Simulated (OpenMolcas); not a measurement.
# Ni⁴⁺ among point charges: CASSCF and CASPT2 levels and susceptibility, part 2 of 2

Aim: the splitting of the states of Ni⁴⁺ in the field of 4 point charges, its lowest levels with spin-orbit coupling and its magnetic susceptibility.

OpenMolcas 26.06; ANO-RCC-VDZP, DKH2, active space 6 electrons in 5 orbitals (3d), orbitals: per spin and parity. Surroundings: 4 point charges of -1.3 e arranged as a tetrahedron (Td), 1.77 Å from the ion. Earlier steps stand in the parts before.

**7. CASPT2: IPEA 0.25, imaginary shift 0.1 (closed shells correlated: 3s 3p)**

The input, a.inp:

```
>>> COPY JOB001 $Project.JobIph
&CASPT2
Multistate=5 1 2 3 4 5
NoMult
Frozen=5
IPEA=0.25
Imaginary=0.1
MaxIter=60
WThr=0.0 0.3 0.05
PrWF=0.5
NoMix
>>> COPY JOB002 $Project.JobIph
&CASPT2
Multistate=45 1 2 3 4 5 6 7 8 9 10 11 12 13 14 15 16 17 18 19 20 21 22
23 24 25 26 27 28 29 30 31 32 33 34 35 36 37 38 39 40 41 42 43 44 45
NoMult
Frozen=5
IPEA=0.25
Imaginary=0.1
MaxIter=60
WThr=0.0 0.3 0.05
PrWF=0.5
NoMix
>>> COPY JOB003 $Project.JobIph
&CASPT2
Multistate=50 1 2 3 4 5 6 7 8 9 10 11 12 13 14 15 16 17 18 19 20 21 22
23 24 25 26 27 28 29 30 31 32 33 34 35 36 37 38 39 40 41 42 43 44 45 46
47 48 49 50
NoMult
Frozen=5
IPEA=0.25
Imaginary=0.1
MaxIter=60
WThr=0.0 0.3 0.05
PrWF=0.5
NoMix
```

The program printed:

```text
Orbital specifications:
      -----------------------

      Symmetry species                           1
                                                 a
      Frozen orbitals                            5
      Inactive orbitals                          4
      Active orbitals                            5
      Secondary orbitals                        20
      Deleted orbitals                           0
      Number of basis functions                 34
Type of calculation                        SS-CASPT2
      Fock operator                              state-specific
      IPEA shift                                 0.25
      Real shift                                 0.00
      Imaginary shift                            0.10
      The input orbitals will be transformed to quasi-canonical
Reference energy:       -1521.2252149931
      E2 (Non-variational):      -0.2950714603
      Shift correction:          -0.0000520497
      E2 (Variational):          -0.2951235100
      Total energy:           -1521.5203385031
      Residual norm:              0.0000005925
      Reference weight:           0.96498
      Contributions to the CASPT2 correlation energy
      Active & Virtual Only:         -0.0847417647
      One Inactive Excited:          -0.1469879581
      Two Inactive Excited:          -0.0633417375
Reference energy:       -1521.2252149931
      E2 (Non-variational):      -0.2950712424
      Shift correction:          -0.0000520107
      E2 (Variational):          -0.2951232530
      Total energy:           -1521.5203382461
      Residual norm:              0.0000005869
      Reference weight:           0.96498
      Contributions to the CASPT2 correlation energy
      Active & Virtual Only:         -0.0847402796
      One Inactive Excited:          -0.1469890693
      Two Inactive Excited:          -0.0633418934
::    CASPT2 Root  1     Total energy:  -1521.52033850
::    CASPT2 Root  2     Total energy:  -1521.52033825
::    CASPT2 Root  3     Total energy:  -1521.51498418
::    CASPT2 Root  4     Total energy:  -1521.51468074
::    CASPT2 Root  5     Total energy:  -1521.51497707
Orbital specifications:
      -----------------------

      Symmetry species                           1
                                                 a
      Frozen orbitals                            5
      Inactive orbitals                          4
      Active orbitals                            5
      Secondary orbitals                        20
      Deleted orbitals                           0
      Number of basis functions                 34
Type of calculation                        SS-CASPT2
      Fock operator                              state-specific
      IPEA shift                                 0.25
      Real shift                                 0.00
      Imaginary shift                            0.10
      The input orbitals will be transformed to quasi-canonical
Reference energy:       -1521.0930615801
      E2 (Non-variational):      -0.2981033203
      Shift correction:          -0.0000512724
      E2 (Variational):          -0.2981545927
      Total energy:           -1521.3912161728
      Residual norm:              0.0000002115
      Reference weight:           0.96480
      Contributions to the CASPT2 correlation energy
      Active & Virtual Only:         -0.0834096689
      One Inactive Excited:          -0.1574048284
      Two Inactive Excited:          -0.0572888229
Reference energy:       -1521.0930615801
      E2 (Non-variational):      -0.2980989769
      Shift correction:          -0.0000512906
      E2 (Variational):          -0.2981502675
      Total energy:           -1521.3912118476
      Residual norm:              0.0000002114
      Reference weight:           0.96480
      Contributions to the CASPT2 correlation energy
      Active & Virtual Only:         -0.0834095268
      One Inactive Excited:          -0.1574040725
      Two Inactive Excited:          -0.0572853776
::    CASPT2 Root  1     Total energy:  -1521.39121617
::    CASPT2 Root  2     Total energy:  -1521.39121185
::    CASPT2 Root  3     Total energy:  -1521.39120437
::    CASPT2 Root  4     Total energy:  -1521.39085577
::    CASPT2 Root  5     Total energy:  -1521.39078671
::    CASPT2 Root  6     Total energy:  -1521.38811669
::    CASPT2 Root  7     Total energy:  -1521.38825535
::    CASPT2 Root  8     Total energy:  -1521.38826062
::    CASPT2 Root  9     Total energy:  -1521.38736818
::    CASPT2 Root 10     Total energy:  -1521.38736771
::    CASPT2 Root 11     Total energy:  -1521.38729461
::    CASPT2 Root 12     Total energy:  -1521.39329845
::    CASPT2 Root 13     Total energy:  -1521.39318978
::    CASPT2 Root 14     Total energy:  -1521.39319938
::    CASPT2 Root 15     Total energy:  -1521.38276845
::    CASPT2 Root 16     Total energy:  -1521.38130192
::    CASPT2 Root 17     Total energy:  -1521.38117181
::    CASPT2 Root 18     Total energy:  -1521.38122599
::    CASPT2 Root 19     Total energy:  -1521.37728151
::    CASPT2 Root 20     Total energy:  -1521.37738042
::    CASPT2 Root 21     Total energy:  -1521.37749397
::    CASPT2 Root 22     Total energy:  -1521.36251126
::    CASPT2 Root 23     Total energy:  -1521.36059986
::    CASPT2 Root 24     Total energy:  -1521.36058554
::    CASPT2 Root 25     Total energy:  -1521.36104499
::    CASPT2 Root 26     Total energy:  -1521.35986275
::    CASPT2 Root 27     Total energy:  -1521.35971786
::    CASPT2 Root 28     Total energy:  -1521.35631985
::    CASPT2 Root 29     Total energy:  -1521.35632966
::    CASPT2 Root 30     Total energy:  -1521.35627206
Orbital specifications:
      -----------------------

      Symmetry species                           1
                                                 a
      Frozen orbitals                            5
      Inactive orbitals                          4
      Active orbitals                            5
      Secondary orbitals                        20
      Deleted orbitals                           0
      Number of basis functions                 34
Type of calculation                        SS-CASPT2
      Fock operator                              state-specific
      IPEA shift                                 0.25
      Real shift                                 0.00
      Imaginary shift                            0.10
      The input orbitals will be transformed to quasi-canonical
Reference energy:       -1521.0276128226
      E2 (Non-variational):      -0.2984495657
      Shift correction:          -0.0000515349
      E2 (Variational):          -0.2985011006
      Total energy:           -1521.3261139232
      Residual norm:              0.0000001462
      Reference weight:           0.96477
      Contributions to the CASPT2 correlation energy
      Active & Virtual Only:         -0.0827205804
      One Inactive Excited:          -0.1617066509
      Two Inactive Excited:          -0.0540223344
Reference energy:       -1521.0276128226
      E2 (Non-variational):      -0.2985686993
      Shift correction:          -0.0000515253
      E2 (Variational):          -0.2986202246
      Total energy:           -1521.3262330472
      Residual norm:              0.0000001454
      Reference weight:           0.96475
      Contributions to the CASPT2 correlation energy
      Active & Virtual Only:         -0.0827345916
      One Inactive Excited:          -0.1617863256
      Two Inactive Excited:          -0.0540477821
::    CASPT2 Root  1     Total energy:  -1521.32611392
::    CASPT2 Root  2     Total energy:  -1521.32623305
::    CASPT2 Root  3     Total energy:  -1521.32591685
::    CASPT2 Root  4     Total energy:  -1521.32578976
::    CASPT2 Root  5     Total energy:  -1521.32607235
::    CASPT2 Root  6     Total energy:  -1521.32601208
::    CASPT2 Root  7     Total energy:  -1521.32258818
::    CASPT2 Root  8     Total energy:  -1521.32264498
::    CASPT2 Root  9     Total energy:  -1521.32259471
::    CASPT2 Root 10     Total energy:  -1521.32283676
::    CASPT2 Root 11     Total energy:  -1521.32283082
::    CASPT2 Root 12     Total energy:  -1521.32282686
::    CASPT2 Root 13     Total energy:  -1521.32364260
::    CASPT2 Root 14     Total energy:  -1521.32438262
::    CASPT2 Root 15     Total energy:  -1521.32442632
::    CASPT2 Root 16     Total energy:  -1521.32440751
::    CASPT2 Root 17     Total energy:  -1521.31775907
::    CASPT2 Root 18     Total energy:  -1521.31791642
::    CASPT2 Root 19     Total energy:  -1521.31443446
::    CASPT2 Root 20     Total energy:  -1521.31442298
::    CASPT2 Root 21     Total energy:  -1521.31450031
::    CASPT2 Root 22     Total energy:  -1521.31046190
::    CASPT2 Root 23     Total energy:  -1521.29561922
::    CASPT2 Root 24     Total energy:  -1521.29313887
::    CASPT2 Root 25     Total energy:  -1521.29312510
::    CASPT2 Root 26     Total energy:  -1521.28745028
::    CASPT2 Root 27     Total energy:  -1521.28745527
::    CASPT2 Root 28     Total energy:  -1521.28755637
::    CASPT2 Root 29     Total energy:  -1521.24347692
::    CASPT2 Root 30     Total energy:  -1521.24362833
```

This run took 8.6 s in all on 1 thread, shared host.

SS-CASPT2: lowest energy less the reference's lowest, -0.2951 hartree; reference weights 0.955 to 0.965.

States without spin-orbit coupling:

| state | degeneracy | E (cm-1) | free-ion L (%) |
| --- | --- | --- | --- |
| 5E | 2 | 0 | D (100) |
| 5T2 | 3 | 1198 | D (100) |
| 3T1 | 3 | 27897 | P (82) |
| 3T1 | 3 | 28340 | H (97) |
| 3E | 2 | 28426 | H (100) |
| 3T2 | 3 | 28999 | H (99) |
| 3T1 | 3 | 29189 | H (97) |
| 3A2 | 1 | 30193 | F (100) |
| 3T2 | 3 | 30530 | F (98) |
| 3T1 | 3 | 31375 | F (84) |
| 3A1 | 1 | 34639 | G (100) |
| 3T1 | 3 | 35027 | G (98) |
| 3E | 2 | 35236 | G (100) |
| 3T2 | 3 | 36001 | G (99) |
| 1E | 2 | 42614 | I (98) |
| 1A2 | 1 | 42650 | I (100) |
| 1T2 | 3 | 42669 | I (98) |
| 1T2 | 3 | 43002 | G (93) |
| 1A1 | 1 | 43170 | I (88) |
| 1T1 | 3 | 43348 | I (92) |
| 1T2 | 3 | 43397 | I (95) |
| 3E | 2 | 43609 | D (100) |
| 3T2 | 3 | 44121 | D (100) |
| 1E | 2 | 44444 | G (98) |

With spin-orbit coupling:

```json
{"E (cm-1)": "0", "Degeneracy": "1", "Label": "A1", "2S+1": "5"}
{"E (cm-1)": "62", "Degeneracy": "3", "Label": "T1", "2S+1": "5"}
{"E (cm-1)": "120", "Degeneracy": "2", "Label": "E", "2S+1": "5"}
{"E (cm-1)": "270", "Degeneracy": "3", "Label": "T2", "2S+1": "5"}
{"E (cm-1)": "570", "Degeneracy": "1", "Label": "A2", "2S+1": "5"}
{"E (cm-1)": "1300", "Degeneracy": "3", "Label": "T2", "2S+1": "5"}
{"E (cm-1)": "1680", "Degeneracy": "3", "Label": "T1", "2S+1": "5"}
{"E (cm-1)": "1930", "Degeneracy": "2", "Label": "E", "2S+1": "5"}
{"E (cm-1)": "2250", "Degeneracy": "3", "Label": "T2", "2S+1": "5"}
{"E (cm-1)": "2480", "Degeneracy": "3", "Label": "T1", "2S+1": "5"}
{"E (cm-1)": "2640", "Degeneracy": "1", "Label": "A1", "2S+1": "5"}
{"E (cm-1)": "27320", "Degeneracy": "2", "Label": "E", "2S+1": "3"}
{"E (cm-1)": "27350", "Degeneracy": "3", "Label": "T2", "2S+1": "3"}
{"E (cm-1)": "28470", "Degeneracy": "1", "Label": "A1", "2S+1": "3"}
{"E (cm-1)": "28530", "Degeneracy": "3", "Label": "T1", "2S+1": "3"}
{"E (cm-1)": "28610", "Degeneracy": "3", "Label": "T2", "2S+1": "3"}
{"E (cm-1)": "28950", "Degeneracy": "2", "Label": "E", "2S+1": "3"}
{"E (cm-1)": "28960", "Degeneracy": "3", "Label": "T1", "2S+1": "3"}
{"E (cm-1)": "29050", "Degeneracy": "3", "Label": "T2", "2S+1": "3"}
{"E (cm-1)": "29120", "Degeneracy": "1", "Label": "A2", "2S+1": "3"}
{"E (cm-1)": "29210", "Degeneracy": "3", "Label": "T2", "2S+1": "3"}
{"E (cm-1)": "29250", "Degeneracy": "2", "Label": "E", "2S+1": "3"}
{"E (cm-1)": "29260", "Degeneracy": "3", "Label": "T1", "2S+1": "3"}
{"E (cm-1)": "29550", "Degeneracy": "3", "Label": "T2", "2S+1": "3"}
```

Powder χT (cm³ K/mol): 0.24 at 2 K, 0.60 at 5 K, 1.20 at 10 K, 2.33 at 20 K, 4.06 at 50 K, 4.67 at 100 K, 4.85 at 150 K, 4.92 at 200 K, 4.96 at 250 K, 4.98 at 300 K.

**8. The methods side by side**

A. CASSCF
B. SS-CASPT2, IPEA 0.25, imaginary shift 0.1 (closed shells correlated: 3s 3p)

| method | ground state | first state of that spin (cm-1) | first gap with spin-orbit (cm-1) | χT at 300 K |
| --- | --- | --- | --- | --- |
| A | 5E | 5T2 1113 | 60.0 | 5.05 |
| B | 5E | 5T2 1198 | 61.9 | 4.98 |

**9. Outcome**

This closing draws on all 2 parts.

| quantity | value |
| --- | --- |
| method | SS-CASPT2, IPEA 0.25, imaginary shift 0.1 (closed shells correlated: 3s 3p) |
| spin-free ground state | 5E, 2-fold in its orbital part |
| first state of the same spin within the active space | 5T2 at 1200 cm⁻¹ |
| lowest level | 1-fold A1 |
| next level | 61.9 cm⁻¹ |
| χT at 300 K | 4.98 cm³ K/mol |
| effective moment at 300 K | 6.31 μB |

Cost by method:

| method | time of its own steps | time with the reference |
| --- | --- | --- |
| A. CASSCF | 25 s | 25 s |
| B. SS-CASPT2, IPEA 0.25, imaginary shift 0.1, +3s 3p | 8.6 s | 33 s |

Times are of one thread on a shared host.

The spin-free ground state (5E) comes to 100 % from free-ion D terms and keeps the highest spin of the shell. χT at 300 K is 4.98, against 3.01 cm³ K/mol for the spin alone, so orbital moment adds to it. An active space of the d shell alone favours high spin; real ions in strong fields can be low spin. CASPT2 does not keep the components of a term degenerate, and the means are used. An orbital doublet at a regular site is open to a Jahn-Teller distortion, which this geometry leaves out. The field of point charges can differ much from that of real complexes. This is an electrostatic model: the charges have no orbitals.
